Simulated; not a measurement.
# Sr2CuBr2O2 (single layer cut from the bulk crystal) (one layer): Fermi surface or band edges

Is Sr2CuBr2O2 (single layer cut from the bulk crystal) (one layer) a metal, and what do its states look like over the zone? Levels and slopes are computed on a dense mesh; the geometry is as given.

Program: an electronic-structure code. Level of theory: DFT PBE, scalar-relativistic, plane waves, PAW; levels and slopes on a dense k mesh at the converged density. These are calculated values, not measurements.

## Step 1: Starting point

The structure is tetragonal, space group P4/mmm (No. 123). The conventional cell has a = 3.991 Å, b = 3.991 Å, c = 18.038 Å, α = 90.00°, β = 90.00°, γ = 90.00°. Around Sr (site symmetry 4mm) lie 4 O at 2.69 Å and 4 Br at 2.91 Å. Cu (site symmetry 4/mmm) has 4 O at 2.00 Å and 2 Br at 2.52 Å as nearest neighbours. Br (site symmetry 4mm) is surrounded by 1 Cu at 2.52 Å and 4 Sr at 2.91 Å. O (site symmetry mmm) is surrounded by 2 Cu at 2.00 Å and 4 Sr at 2.69 Å.

Coordinates:

```cif
data_structure
_symmetry_space_group_name_H-M 'P 1'
_symmetry_Int_Tables_number 1
_cell_length_a 3.9910
_cell_length_b 3.9910
_cell_length_c 18.0380
_cell_angle_alpha 90.000
_cell_angle_beta 90.000
_cell_angle_gamma 90.000
_cell_volume 287.31
loop_
_atom_site_label
_atom_site_type_symbol
_atom_site_fract_x
_atom_site_fract_y
_atom_site_fract_z
_atom_site_occupancy
Sr1 Sr 0.00000 0.00000 0.40025 1
Sr2 Sr 0.00000 0.00000 0.59975 1
Cu1 Cu 0.50000 0.50000 0.50000 1
Br1 Br 0.50000 0.50000 0.63965 1
Br2 Br 0.50000 0.50000 0.36035 1
O1 O 0.00000 0.50000 0.50000 1
O2 O 0.50000 0.00000 0.50000 1
```

The structure comes from the Crystallography Open Database and is not relaxed.

## Step 2: Self-consistency and the dense mesh

input.yaml

```yaml
crystal:
  lattice:
    - [3.991, 0.0, 0.0]
    - [0.0, 3.991, 0.0]
    - [0.0, 0.0, 18.037984]
  atoms:
    - { symbol: Sr, position: [0.0, 0.0, 0.40025049] }
    - { symbol: Sr, position: [0.0, 0.0, 0.59974951] }
    - { symbol: Cu, position: [0.5, 0.5, 0.5] }
    - { symbol: Br, position: [0.5, 0.5, 0.63964931] }
    - { symbol: Br, position: [0.5, 0.5, 0.36035069] }
    - { symbol: O, position: [0.0, 0.5, 0.5] }
    - { symbol: O, position: [0.5, 0.0, 0.5] }
basis:
  ecutwfc: 420
kpoints:
  mp_grid: { grid: [16, 16, 1] }
hamiltonian:
  xc: pbe
scf:
  occupations: { method: gaussian, width: 0.05 }
output:
  forces: true
  eigenvalues: true
  eigenstates:
    nscf_kmesh: { grid: [54, 54, 1] }
    top_band: c6
    de_dk: true
    localisation: true
checkpoint:
  write: ck
  compress: false
  write_wavefunctions: false
  write_every: 100000
```

Run with:

```sh
dft run input.yaml --threads 2 --pin off --max-ram 5120MiB --backend cpu --events-out ev --progress --plain --runs-dir out
```

Log, shortened:

```text
Warning: RAYON_NUM_THREADS=2 ignored (pool sized by the plan → 2); use --threads N
[...]
Pseudopotentials: kind: paw
Pseudopotential: Sr, paw, valence charge 10, recommended cutoff 420 eV (normal), Sr.paw
Pseudopotential: Cu, paw, valence charge 19, recommended cutoff 420 eV (normal), Cu.paw
Pseudopotential: Br, paw, valence charge 7, recommended cutoff 420 eV (normal), Br.paw
Pseudopotential: O, paw, valence charge 6, recommended cutoff 420 eV (normal), O.paw
Functional definition: PBE
[...]
Crystal: 7 atoms, lattice volume = 287.310 Å³
Basis set: ecut = 420 eV, 5613 PW (Γ), exchange–correlation on 54×54×250 points (8 copies of the dense FFT grid, shifted against one another)
Bands: 40, of which v1, the nominal top of the filled ones, is band 33 counted from 1 (32 counted from 0)
Symmetry: 16 space group operations
Space group: P4/mmm (ITA 123), of the structure as read, at distance tolerance 6.6e-5 Å
k-points: 45 of 256
[...]
SCF iter   1: F=—  HF=-20421.450733 eV  |F-HF|=—  |Δ(HF+E_count)|=         —  Δρ=2.02e-3  dr2=1.80e-2  ethr=1.77e-3  ⟨swp⟩=13.8  Hψ=11889  notcnv=0
[...]
SCF iter  11: F=-20421.451418 eV  HF=-20421.451418 eV  |F-HF|=3.89e-10  |Δ(HF+E_count)|=   4.46e-9  Δρ=3.91e-8  dr2=3.54e-12  ethr=1.00e-12  ⟨swp⟩=19.6  Hψ=14765  notcnv=0
[...]
NSCF: frozen V_eff on 406 k-points
SCF converged after 11 iterations
Free energy (F): -20421.451418 eV
[...]
E sigma→0 (E₀):  -20421.450547 eV
Entropy (-TS):   -0.001741 eV (-0.249 meV/atom)
Fermi energy:    2.668973 eV
[...]
--- Forces (eV/Å), atoms counted from 1 ---
  atom   1  Sr     0.00000000     0.00000000     2.31788202
  atom   2  Sr     0.00000000     0.00000000    -2.31788202
  atom   3  Cu     0.00000000     0.00000000     0.00000000
  atom   4  Br     0.00000000     0.00000000     2.67492288
  atom   5  Br     0.00000000     0.00000000    -2.67492288
  atom   6  O      0.00000000     0.00000000     0.00000000
  atom   7  O      0.00000000     0.00000000     0.00000000
[...]
--- Band table (eV; the first three rows and the last of 45) ---
[...]
```

Wall time 3.1 min (2 threads of Arm Neoverse V1, shared host); peak memory 2.3 GiB.

## Step 3: What the table of eigenstates holds

Levels at named points, in eV from the Fermi level, on the 54×54×1 mesh:

```
band      Γ     M      X  lowest  highest
  33  -1.47  1.78  -0.09   -1.47     1.78
```

## Step 4: The Fermi surface

Band 33: one hole closed contour centred at M (50 % of the zone); mean Fermi speed 3.9 × 10⁵ m/s.

The nesting function ξ(q) = Σ δ(ε_k) δ(ε_k+q) over all sheets.

The highest maximum lies on the M–Γ line, 0.48 of the way, at q = (0.26, 0.26, 0.00) in units of the primitive reciprocal vectors. It reaches 0.21 of the value at q = 0, against a mean of 0.07. A peak of ξ alone doesn't prove an instability there.

In a rigid-band picture, lowering the level by 0.25 eV removes 0.37 electrons a cell and raising it adds 0.24; the density of states goes from 1.1 through 1.2 to 0.80 states/eV.

## Step 5: Results

| quantity | value |
| --- | --- |
| bands with resolved sheets at the Fermi level | 1 |
| density of states at the Fermi level | 1.2 states/eV per cell |

What this shows: One band crosses the Fermi level with sheets large enough to resolve. Its mean Fermi speed is 3.9 × 10⁵ m/s. Forces reach 2.7 eV/Å in this unrelaxed cell, so it is far from equilibrium and the bands are not those of the real compound. A 3d oxide or halide like this may well be a Mott insulator, which this functional draws as a metal. Spin polarisation is off in the runs that give these values; a magnetic solution could lie lower.
